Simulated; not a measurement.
# TiH (doublet): one geometry, many settings at distance Ti1–H2 = 1.385 Å

What do other methods and options give for TiH (doublet) at this geometry, and how long do they take?

The runs use an electronic-structure code, Gaussian basis; the settings change from run to run.

52 further runs of the same task are left out: 33 for a known fault of the program, 12 that didn't finish, 7 set aside as unsound or not needed. Runs told in other sessions of the task aren't counted.

## (1) What is computed

The geometry derives from a PBE0/def2-TZVP stationary point (not a proven minimum). One bond is set to the value named and the two fragments are kept rigid.

2 atoms, charge 0, spin multiplicity 2.

Atoms are counted from 1 here; the program's logs count them from 0.

Bond lengths: Ti1–H2 1.385 Å.

## (2) MRCISD+Q(3,7)/STO-3G

Input file in.yaml:

```yaml
crystal:
  periodic: [false, false, false]
  atoms:
    - {symbol: Ti, position_ang: [0.000000, 0.000000, 0.000000]}
    - {symbol: H, position_ang: [0.000000, 0.000000, 1.385000]}
basis:
  gaussian: {orbitals: STO-3G}
magnetization: {spin_polarized: false, initial_magnetization: 1}
correlation: {method: fic_mrcisd_q, electrons: all, active_space: {window: {electrons: 3, orbitals: 7}}}
```

Started as:

```sh
$ dft run in.yaml --threads 1 --pin off --events-out ev --progress --plain --max-ram 2393MiB
```

The program printed:

```text
Functional definition: HF
  name "HF"
  cite "Fock, Z. Phys. 61, 126 (1930) doi:10.1007/BF01340294"
  parent pbe
  exchange = exact_x
  correlation = 0
250 factors; integrals over basis functions are off by at most 1.6e-4 eV
mean field evaluation 1: about -22859.8224 eV, gradient 1.3e1 eV
mean field evaluation 2: about -22859.8256 eV, gradient 1.3e1 eV
mean field evaluation 4: about -22860.6377 eV, gradient 1.0e0 eV
mean field evaluation 8: about -22860.7177 eV, gradient 5.5e-3 eV
mean field evaluation 16: about -22860.7174 eV, gradient 1.4e-4 eV
mean field evaluation 32: about -22860.8531 eV, gradient 7.7e-7 eV
mean field evaluation 64: about -22860.8506 eV, gradient 1.0e-1 eV
mean field evaluation 96: about -22860.3662 eV, gradient 2.8e-3 eV
mean field evaluation 128: about -22860.6438 eV, gradient 3.3e0 eV
mean field -22860.85314821 eV, -840.1208575538 hartree, gradient 5.3e-6 eV, S^2 0.750000; 19 other end points of the search recorded, 0 dependent functions left out
reference -22860.85314821 eV, -840.1208575538 hartree; 12, 11 occupied and 7, 8 virtual orbitals, 250 factors
state -22862.27747082 eV, -840.1732004442 hartree
contracted CI cycle   1: correlation 0.00000000 eV, 0.0000000000 hartree, residual 1.25e1 eV
contracted CI cycle   2: correlation -1.66317739 eV, -0.0611206418 hartree, residual 1.51e0 eV
contracted CI cycle   3: correlation -1.70244219 eV, -0.0625635964 hartree, residual 3.98e-1 eV
contracted CI cycle   4: correlation -1.70609908 eV, -0.0626979847 hartree, residual 1.70e-1 eV
contracted CI cycle   5: correlation -1.70660489 eV, -0.0627165730 hartree, residual 5.52e-2 eV
contracted CI cycle   6: correlation -1.70666544 eV, -0.0627187981 hartree, residual 2.44e-2 eV
contracted CI cycle   7: correlation -1.70667506 eV, -0.0627191518 hartree, residual 1.07e-2 eV
contracted CI cycle   8: correlation -1.70667744 eV, -0.0627192390 hartree, residual 7.66e-3 eV
contracted CI cycle   9: correlation -1.70667804 eV, -0.0627192612 hartree, residual 3.31e-3 eV
contracted CI cycle  10: correlation -1.70667811 eV, -0.0627192638 hartree, residual 1.15e-3 eV
state -22862.27747082 eV, -840.1732004442 hartree; corrected -22864.02948442 eV, -840.2375857566 hartree
Total energy: -22864.02948442 eV, -840.2375857566 hartree
```

It took 2.4 s on 1 thread of Arm Neoverse V1, shared host.

From the report: 72 determinants; active occupations 1.78, 0.94, 0.11, 0.11, 0.04, 0.01, 0.00.

## (3) CCSDT(Q)/B on UHF/STO-3G

Input file in.yaml:

```yaml
crystal:
  periodic: [false, false, false]
  atoms:
    - {symbol: Ti, position_ang: [0.000000, 0.000000, 0.000000]}
    - {symbol: H, position_ang: [0.000000, 0.000000, 1.385000]}
basis:
  gaussian: {orbitals: STO-3G}
magnetization: {spin_polarized: true, initial_magnetization: 1}
correlation: {method: ccsdt_q_b, electrons: outside_noble_gas}
accuracy: high
scf: {lower_state_search: full}
```

The command is unchanged.

The program printed:

```text
Functional definition: HF
  name "HF"
  cite "Fock, Z. Phys. 61, 126 (1930) doi:10.1007/BF01340294"
  parent pbe
  exchange = exact_x
  correlation = 0
353 factors; integrals over basis functions are off by at most 3.0e-9 eV
mean field evaluation 1: about -22859.8891 eV, gradient 8.9e0 eV
mean field evaluation 2: about -22859.9350 eV, gradient 8.9e0 eV
mean field evaluation 4: about -22860.6219 eV, gradient 9.7e-1 eV
mean field evaluation 8: about -22860.8300 eV, gradient 3.8e-1 eV
mean field evaluation 16: about -22860.8781 eV, gradient 3.5e-5 eV
mean field evaluation 32: about -22861.1149 eV, gradient 7.5e-6 eV
mean field evaluation 64: about -22860.8781 eV, gradient 2.0e-6 eV
mean field evaluation 96: about -22860.9772 eV, gradient 2.0e-8 eV
mean field evaluation 128: about -22860.9555 eV, gradient 4.5e-1 eV
mean field evaluation 160: about -22861.0789 eV, gradient 7.8e-1 eV
mean field evaluation 192: about -22861.1099 eV, gradient 2.5e-1 eV
mean field evaluation 224: about -22861.1143 eV, gradient 4.0e-2 eV
mean field evaluation 256: about -22860.3688 eV, gradient 2.0e-1 eV
mean field evaluation 288: about -22860.5513 eV, gradient 7.9e-1 eV
mean field evaluation 320: about -22860.8780 eV, gradient 2.3e-2 eV
mean field evaluation 352: about -22858.7250 eV, gradient 5.2e-1 eV
mean field evaluation 384: about -22859.7783 eV, gradient 2.1e0 eV
mean field evaluation 416: about -22860.9606 eV, gradient 3.5e-2 eV
mean field evaluation 448: about -22860.8773 eV, gradient 7.2e-2 eV
mean field evaluation 480: about -22858.3789 eV, gradient 2.5e-1 eV
mean field evaluation 512: about -22858.4604 eV, gradient 9.2e-8 eV
mean field evaluation 544: about -22861.0608 eV, gradient 1.6e-1 eV
mean field evaluation 576: about -22860.6399 eV, gradient 5.2e-1 eV
mean field evaluation 608: about -22860.5844 eV, gradient 1.0e0 eV
mean field evaluation 640: about -22860.8779 eV, gradient 1.4e-2 eV
mean field evaluation 672: about -22860.8249 eV, gradient 3.2e-4 eV
mean field evaluation 704: about -22859.7368 eV, gradient 1.7e-2 eV
mean field evaluation 736: about -22861.1148 eV, gradient 5.4e-3 eV
mean field evaluation 768: about -22858.2669 eV, gradient 2.0e0 eV
mean field evaluation 800: about -22858.8964 eV, gradient 4.3e-4 eV
mean field evaluation 832: about -22858.6213 eV, gradient 4.1e-1 eV
mean field evaluation 864: about -22858.3693 eV, gradient 4.6e-2 eV
mean field evaluation 896: about -22858.3972 eV, gradient 7.7e-2 eV
mean field evaluation 928: about -22858.3353 eV, gradient 5.6e-1 eV
mean field evaluation 960: about -22858.2815 eV, gradient 1.1e0 eV
mean field evaluation 992: about -22858.0530 eV, gradient 2.1e0 eV
mean field evaluation 1024: about -22858.3155 eV, gradient 4.2e-2 eV
mean field evaluation 1056: about -22858.5576 eV, gradient 7.5e-2 eV
mean field evaluation 1088: about -22858.4330 eV, gradient 1.3e-4 eV
mean field -22861.11487770 eV, -840.1304759353 hartree, gradient 2.8e-8 eV, S^2 1.170496; 34 other end points of the search recorded, 0 dependent functions left out
determinant -22861.11487770 eV, -840.1304759353 hartree, with singles and doubles -22862.54299534 eV, -840.1829582904 hartree
determinant -22861.07800410 eV, -840.1291208555 hartree, with singles and doubles -22862.55034719 eV, -840.1832284662 hartree
determinant -22860.97723161 eV, -840.1254175346 hartree, with singles and doubles -22862.62354927 eV, -840.1859185927 hartree
determinant -22860.87805394 eV, -840.1217728228 hartree, with singles and doubles -22862.38410989 eV, -840.1771193581 hartree
determinant -22860.82485847 eV, -840.1198179250 hartree, with singles and doubles -22862.44237783 eV, -840.1792606651 hartree
determinant -22859.73683271 eV, -840.0798337160 hartree, with singles and doubles -22861.34332096 eV, -840.1388710702 hartree
determinant -22858.89637460 eV, -840.0489474502 hartree, with singles and doubles -22859.79508060 eV, -840.0819742863 hartree
determinant -22858.46280034 eV, -840.0330138901 hartree, with singles and doubles -22859.36953651 eV, -840.0663358296 hartree
determinant -22858.46041260 eV, -840.0329261419 hartree, with singles and doubles -22859.38314324 eV, -840.0668358677 hartree
determinant -22858.43295940 eV, -840.0319172556 hartree, with singles and doubles -22859.17976917 eV, -840.0593620083 hartree
determinant -22858.35380997 eV, -840.0290085677 hartree, with singles and doubles -22859.31395135 eV, -840.0642931126 hartree
determinant -22858.31579323 eV, -840.0276114783 hartree, with singles and doubles -22859.49875484 eV, -840.0710845155 hartree
determinant -22858.26027328 eV, -840.0255711577 hartree, with singles and doubles -22859.54158069 eV, -840.0726583366 hartree
determinant -22861.11487770 eV, -840.1304759353 hartree, with singles and doubles -22862.62133352 eV, -840.1858371655 hartree
determinant -22861.07800410 eV, -840.1291208555 hartree, with singles and doubles -22862.62969882 eV, -840.1861445847 hartree
determinant -22860.97723161 eV, -840.1254175346 hartree, with singles and doubles -22862.65899963 eV, -840.1872213694 hartree
determinant -22860.87805394 eV, -840.1217728228 hartree, with singles and doubles -22862.41616287 eV, -840.1782972831 hartree
determinant -22860.82485847 eV, -840.1198179250 hartree, with singles and doubles -22862.40557390 eV, -840.1779081458 hartree
9 core orbitals not correlated: weight in the atoms' cores, before any rotation towards them, 0.999 or more for the frozen orbitals, at most 0.001 for the correlated occupied ones
reference -22860.97723161 eV, -840.1254175346 hartree; 3, 2 occupied and 7, 8 virtual orbitals, 353 factors
second order -0.80335722 eV of doubles, -0.00000000 eV of singles
cycle   1  -1.16482746 eV  change   -3.6e-1 eV  update   8.8e-2
cycle   2  -1.54977242 eV  change   -3.8e-1 eV  update   5.8e-2
cycle   3  -1.64991867 eV  change   -1.0e-1 eV  update   3.1e-2
cycle   4  -1.74185999 eV  change   -9.2e-2 eV  update   1.3e-2
cycle   5  -1.69559981 eV  change    4.6e-2 eV  update   7.7e-3
cycle   6  -1.74835609 eV  change   -5.3e-2 eV  update   5.7e-3
cycle   7  -1.74339587 eV  change    5.0e-3 eV  update   3.3e-3
cycle   8  -1.73329164 eV  change    1.0e-2 eV  update   1.7e-3
cycle   9  -1.73722626 eV  change   -3.9e-3 eV  update   7.2e-4
cycle  10  -1.73599421 eV  change    1.2e-3 eV  update   3.0e-4
cycle  11  -1.73641765 eV  change   -4.2e-4 eV  update   1.6e-4
cycle  12  -1.73643776 eV  change   -2.0e-5 eV  update   7.5e-5
cycle  13  -1.73647786 eV  change   -4.0e-5 eV  update   4.7e-5
cycle  14  -1.73648826 eV  change   -1.0e-5 eV  update   2.3e-5
cycle  15  -1.73649796 eV  change   -9.7e-6 eV  update   1.1e-5
cycle  16  -1.73650378 eV  change   -5.8e-6 eV  update   5.9e-6
cycle  17  -1.73650546 eV  change   -1.7e-6 eV  update   2.7e-6
cycle  18  -1.73650690 eV  change   -1.4e-6 eV  update   1.4e-6
cycle  19  -1.73650558 eV  change    1.3e-6 eV  update   8.2e-7
cycle  20  -1.73650577 eV  change   -2.0e-7 eV  update   4.9e-7
cycle  21  -1.73650535 eV  change    4.3e-7 eV  update   3.1e-7
cycle  22  -1.73650527 eV  change    7.9e-8 eV  update   1.5e-7
cycle  23  -1.73650498 eV  change    2.8e-7 eV  update   1.1e-7
cycle  24  -1.73650493 eV  change    5.1e-8 eV  update   6.9e-8
cycle  25  -1.73650504 eV  change   -1.1e-7 eV  update   6.7e-8
cycle  26  -1.73650494 eV  change    1.0e-7 eV  update   6.3e-8
cycle  27  -1.73650485 eV  change    8.7e-8 eV  update   4.2e-8
cycle  28  -1.73650488 eV  change   -2.4e-8 eV  update   2.4e-8
cycle  29  -1.73650488 eV  change   1.1e-11 eV  update   1.1e-8
cycle  30  -1.73650487 eV  change    9.3e-9 eV  update   7.0e-9
cycle  31  -1.73650486 eV  change    5.6e-9 eV  update   3.7e-9
cycle  32  -1.73650486 eV  change    1.8e-9 eV  update   2.7e-9
cycle  33  -1.73650486 eV  change    3.8e-9 eV  update   2.1e-9
cycle  34  -1.73650485 eV  change    2.7e-9 eV  update   1.0e-9
cycle  35  -1.73650485 eV  change   2.2e-10 eV  update  7.0e-10
cycle  36  -1.73650485 eV  change   2.1e-10 eV  update  5.0e-10
perturbative correction -0.00115081 eV, -0.0000422916 hartree
Total energy: -22862.71488727 eV, -840.1892752025 hartree
```

Wall time 4.8 s (1 thread of Arm Neoverse V1, shared host).

From the report: ⟨S²⟩ of the determinant 0.934 (pure doublet: 0.75); correlation -1.7377 eV; T1 0.060; largest double amplitude 0.17.

## (4) CISD/def2-SVP

Input file in.yaml:

```yaml
crystal:
  periodic: [false, false, false]
  atoms:
    - {symbol: Ti, position_ang: [0.000000, 0.000000, 0.000000]}
    - {symbol: H, position_ang: [0.000000, 0.000000, 1.385000]}
basis:
  gaussian: {orbitals: def2-SVP}
magnetization: {spin_polarized: false, initial_magnetization: 1}
correlation: {active_space: {ras: {orbitals: [2, 1, 24], electrons: 5, max_holes: 2, max_particles: 2}, fixed_orbitals: true}}
output: {forces: true}
```

Launched as before.

The program printed:

```text
Functional definition: HF
  name "HF"
  cite "Fock, Z. Phys. 61, 126 (1930) doi:10.1007/BF01340294"
  parent pbe
  exchange = exact_x
  correlation = 0
403 factors; integrals over basis functions are off by at most 1.2e-3 eV
mean field evaluation 1: about -23093.4226 eV, gradient 1.8e1 eV
mean field evaluation 2: about -23093.4478 eV, gradient 1.8e1 eV
mean field evaluation 4: about -23095.3156 eV, gradient 1.8e0 eV
mean field evaluation 8: about -23095.3661 eV, gradient 6.5e-1 eV
mean field evaluation 16: about -23095.3906 eV, gradient 6.1e-5 eV
mean field evaluation 32: about -23095.8224 eV, gradient 9.7e-2 eV
mean field evaluation 64: about -23095.3625 eV, gradient 7.6e-1 eV
mean field evaluation 96: about -23095.8225 eV, gradient 8.0e-7 eV
mean field evaluation 128: about -23095.3735 eV, gradient 1.8e0 eV
mean field evaluation 160: about -23095.0476 eV, gradient 6.3e0 eV
mean field evaluation 192: about -23095.3906 eV, gradient 3.0e-3 eV
mean field -23095.82248730 eV, -848.7558214974 hartree, gradient 5.0e-7 eV, S^2 0.750000; 12 other end points of the search recorded, 0 dependent functions left out
reference -23095.82248730 eV, -848.7558214974 hartree; 12, 11 occupied and 24, 25 virtual orbitals, 403 factors
state -23098.16745477 eV, -848.8419974625 hartree
the calculation of the forces begins
Total energy: -23098.16745477 eV, -848.8419974625 hartree
Atom 0 at     0.000000     0.000000     0.000000 Å, force     0.000000    -0.000000    -6.526049 eV/Å
Atom 1 at     0.000000     0.000000     1.385000 Å, force    -0.000000     0.000000     6.526049 eV/Å
Dipole moment:     0.000000    -0.000000    -0.319917 e Å
```

It took 2 s on 1 thread of Arm Neoverse V1, shared host.

From the report: 1,797 determinants.

## (5) HF (UHF)/def2-TZVP

Input file in.yaml:

```yaml
crystal:
  periodic: [false, false, false]
  atoms:
    - {symbol: Ti, position_ang: [0.000000, 0.000000, 0.000000]}
    - {symbol: H, position_ang: [0.000000, 0.000000, 1.385000]}
basis:
  gaussian: {orbitals: def2-TZVP}
magnetization: {spin_polarized: true, initial_magnetization: 1}
hamiltonian: {xc: hf}
accuracy: high
output: {orbitals: {seedname: orbitals}}
```

The command is unchanged.

The program printed:

```text
Functional definition: HF
  name "HF"
  cite "Fock, Z. Phys. 61, 126 (1930) doi:10.1007/BF01340294"
  parent pbe
  exchange = exact_x
  correlation = 0
836 factors; integrals over basis functions are off by at most 4.1e-9 eV
mean field evaluation 1: about -23096.5537 eV, gradient 1.4e1 eV
mean field evaluation 2: about -23096.5563 eV, gradient 1.4e1 eV
mean field evaluation 4: about -23098.2955 eV, gradient 2.3e0 eV
mean field evaluation 8: about -23098.4423 eV, gradient 4.5e-1 eV
mean field evaluation 16: about -23099.2366 eV, gradient 3.6e-2 eV
mean field evaluation 32: about -23099.2929 eV, gradient 3.8e-3 eV
mean field evaluation 64: about -23098.8269 eV, gradient 4.0e-3 eV
mean field evaluation 96: about -23099.1299 eV, gradient 1.2e0 eV
mean field evaluation 128: about -23099.0129 eV, gradient 2.3e0 eV
mean field evaluation 160: about -23099.2237 eV, gradient 7.9e-2 eV
mean field evaluation 192: about -23099.1941 eV, gradient 6.3e-1 eV
mean field evaluation 224: about -23091.9690 eV, gradient 1.0e1 eV
mean field evaluation 256: about -23090.5828 eV, gradient 1.7e1 eV
mean field evaluation 288: about -23098.3884 eV, gradient 2.6e0 eV
mean field evaluation 320: about -23099.2296 eV, gradient 9.6e-2 eV
mean field evaluation 352: about -23098.3618 eV, gradient 5.2e0 eV
mean field evaluation 384: about -23098.1004 eV, gradient 5.8e0 eV
mean field evaluation 416: about -23097.5774 eV, gradient 5.7e-1 eV
mean field evaluation 448: about -23098.4253 eV, gradient 8.3e-2 eV
mean field evaluation 480: about -23094.0218 eV, gradient 7.8e0 eV
mean field evaluation 512: about -23095.3795 eV, gradient 6.7e0 eV
mean field -23099.29273470 eV, -848.8833507371 hartree, gradient 1.8e-8 eV, S^2 1.754647; 11 other end points of the search recorded, 0 dependent functions left out
reference -23099.29273470 eV, -848.8833507371 hartree; 12, 11 occupied and 39, 40 virtual orbitals, 836 factors
Total energy: -23099.29273470 eV, -848.8833507371 hartree
```

Wall time 6 s (1 thread of Arm Neoverse V1, shared host).

From the report: ⟨S²⟩ of the determinant 1.755 (pure doublet: 0.75). The determinant of HF (⟨S²⟩ 1.75) is far from a pure spin state, so its energy mixes those of several spin states; that is harmless only where they are near-degenerate.

## (6) MP2 on ROHF/def2-SVPD

Input file in.yaml:

```yaml
crystal:
  periodic: [false, false, false]
  atoms:
    - {symbol: Ti, position_ang: [0.000000, 0.000000, 0.000000]}
    - {symbol: H, position_ang: [0.000000, 0.000000, 1.385000]}
basis:
  gaussian: {orbitals: def2-SVPD, fitting: {mean_field: def2-universal-jkfit}}
magnetization: {spin_polarized: false, initial_magnetization: 1}
correlation: {method: mp2, electrons: outside_noble_gas}
```

Same command.

The program printed:

```text
Functional definition: HF
  name "HF"
  cite "Fock, Z. Phys. 61, 126 (1930) doi:10.1007/BF01340294"
  parent pbe
  exchange = exact_x
  correlation = 0
282 factors; integrals over basis functions are off by at most 2.2e-1 eV
mean field evaluation 1: about -23092.9673 eV, gradient 2.0e1 eV
mean field evaluation 2: about -23094.9618 eV, gradient 1.2e1 eV
mean field evaluation 4: about -23095.3857 eV, gradient 8.5e-1 eV
mean field evaluation 8: about -23095.4243 eV, gradient 2.5e-2 eV
mean field evaluation 16: about -23095.8134 eV, gradient 2.0e0 eV
mean field evaluation 32: about -23092.7086 eV, gradient 2.1e1 eV
mean field evaluation 64: about -23091.2627 eV, gradient 8.7e0 eV
mean field evaluation 96: about -23095.4243 eV, gradient 1.5e-2 eV
mean field -23095.84743931 eV, -848.7567384670 hartree, gradient 1.4e-6 eV, S^2 0.750000; 12 other end points of the search recorded, 0 dependent functions left out
unrestricted determinant -23096.46978378 eV, -848.7796092043 hartree, S^2 1.7546
9 core orbitals not correlated: weight in the atoms' cores, before any rotation towards them, 0.998 or more for the frozen orbitals, at most 0.001 for the correlated occupied ones
reference -23095.84743931 eV, -848.7567384670 hartree; 3, 2 occupied and 30, 31 virtual orbitals, 282 factors
second order -1.87409807 eV of doubles, -0.00805750 eV of singles
Total energy: -23097.72959488 eV, -848.8259064084 hartree
```

It took 1.6 s on 1 thread of Arm Neoverse V1, shared host.

## (7) CISD/def2-SVP

Input file in.yaml:

```yaml
crystal:
  periodic: [false, false, false]
  atoms:
    - {symbol: Ti, position_ang: [0.000000, 0.000000, 0.000000]}
    - {symbol: H, position_ang: [0.000000, 0.000000, 1.385000]}
basis:
  gaussian: {orbitals: def2-SVP}
magnetization: {spin_polarized: false, initial_magnetization: 1}
correlation: {active_space: {ras: {orbitals: [11, 1, 24], electrons: 23, max_holes: 2, max_particles: 2}, fixed_orbitals: true}}
output: {forces: true}
```

Launched as before.

The program printed:

```text
Functional definition: HF
  name "HF"
  cite "Fock, Z. Phys. 61, 126 (1930) doi:10.1007/BF01340294"
  parent pbe
  exchange = exact_x
  correlation = 0
403 factors; integrals over basis functions are off by at most 1.2e-3 eV
mean field evaluation 1: about -23093.4226 eV, gradient 1.8e1 eV
mean field evaluation 2: about -23093.4478 eV, gradient 1.8e1 eV
mean field evaluation 4: about -23095.3156 eV, gradient 1.8e0 eV
mean field evaluation 8: about -23095.3661 eV, gradient 6.5e-1 eV
mean field evaluation 16: about -23095.3906 eV, gradient 6.1e-5 eV
mean field evaluation 32: about -23095.8224 eV, gradient 9.7e-2 eV
mean field evaluation 64: about -23095.3625 eV, gradient 7.6e-1 eV
mean field evaluation 96: about -23095.8225 eV, gradient 8.0e-7 eV
mean field evaluation 128: about -23095.3735 eV, gradient 1.8e0 eV
mean field evaluation 160: about -23095.0476 eV, gradient 6.3e0 eV
mean field evaluation 192: about -23095.3906 eV, gradient 3.0e-3 eV
mean field -23095.82248730 eV, -848.7558214974 hartree, gradient 5.0e-7 eV, S^2 0.750000; 12 other end points of the search recorded, 0 dependent functions left out
reference -23095.82248730 eV, -848.7558214974 hartree; 12, 11 occupied and 24, 25 virtual orbitals, 403 factors
state -23102.29453876 eV, -848.9936650017 hartree
the calculation of the forces begins
Total energy: -23102.29453876 eV, -848.9936650017 hartree
Atom 0 at     0.000000     0.000000     0.000000 Å, force     0.000000    -0.000000    -5.819085 eV/Å
Atom 1 at     0.000000     0.000000     1.385000 Å, force    -0.000000     0.000000     5.819085 eV/Å
Dipole moment:     0.000000    -0.000000    -0.339017 e Å
```

Wall time 27 s (1 thread of Arm Neoverse V1, shared host).

From the report: 46,766 determinants.

(Part 1 of 2 ends here.)
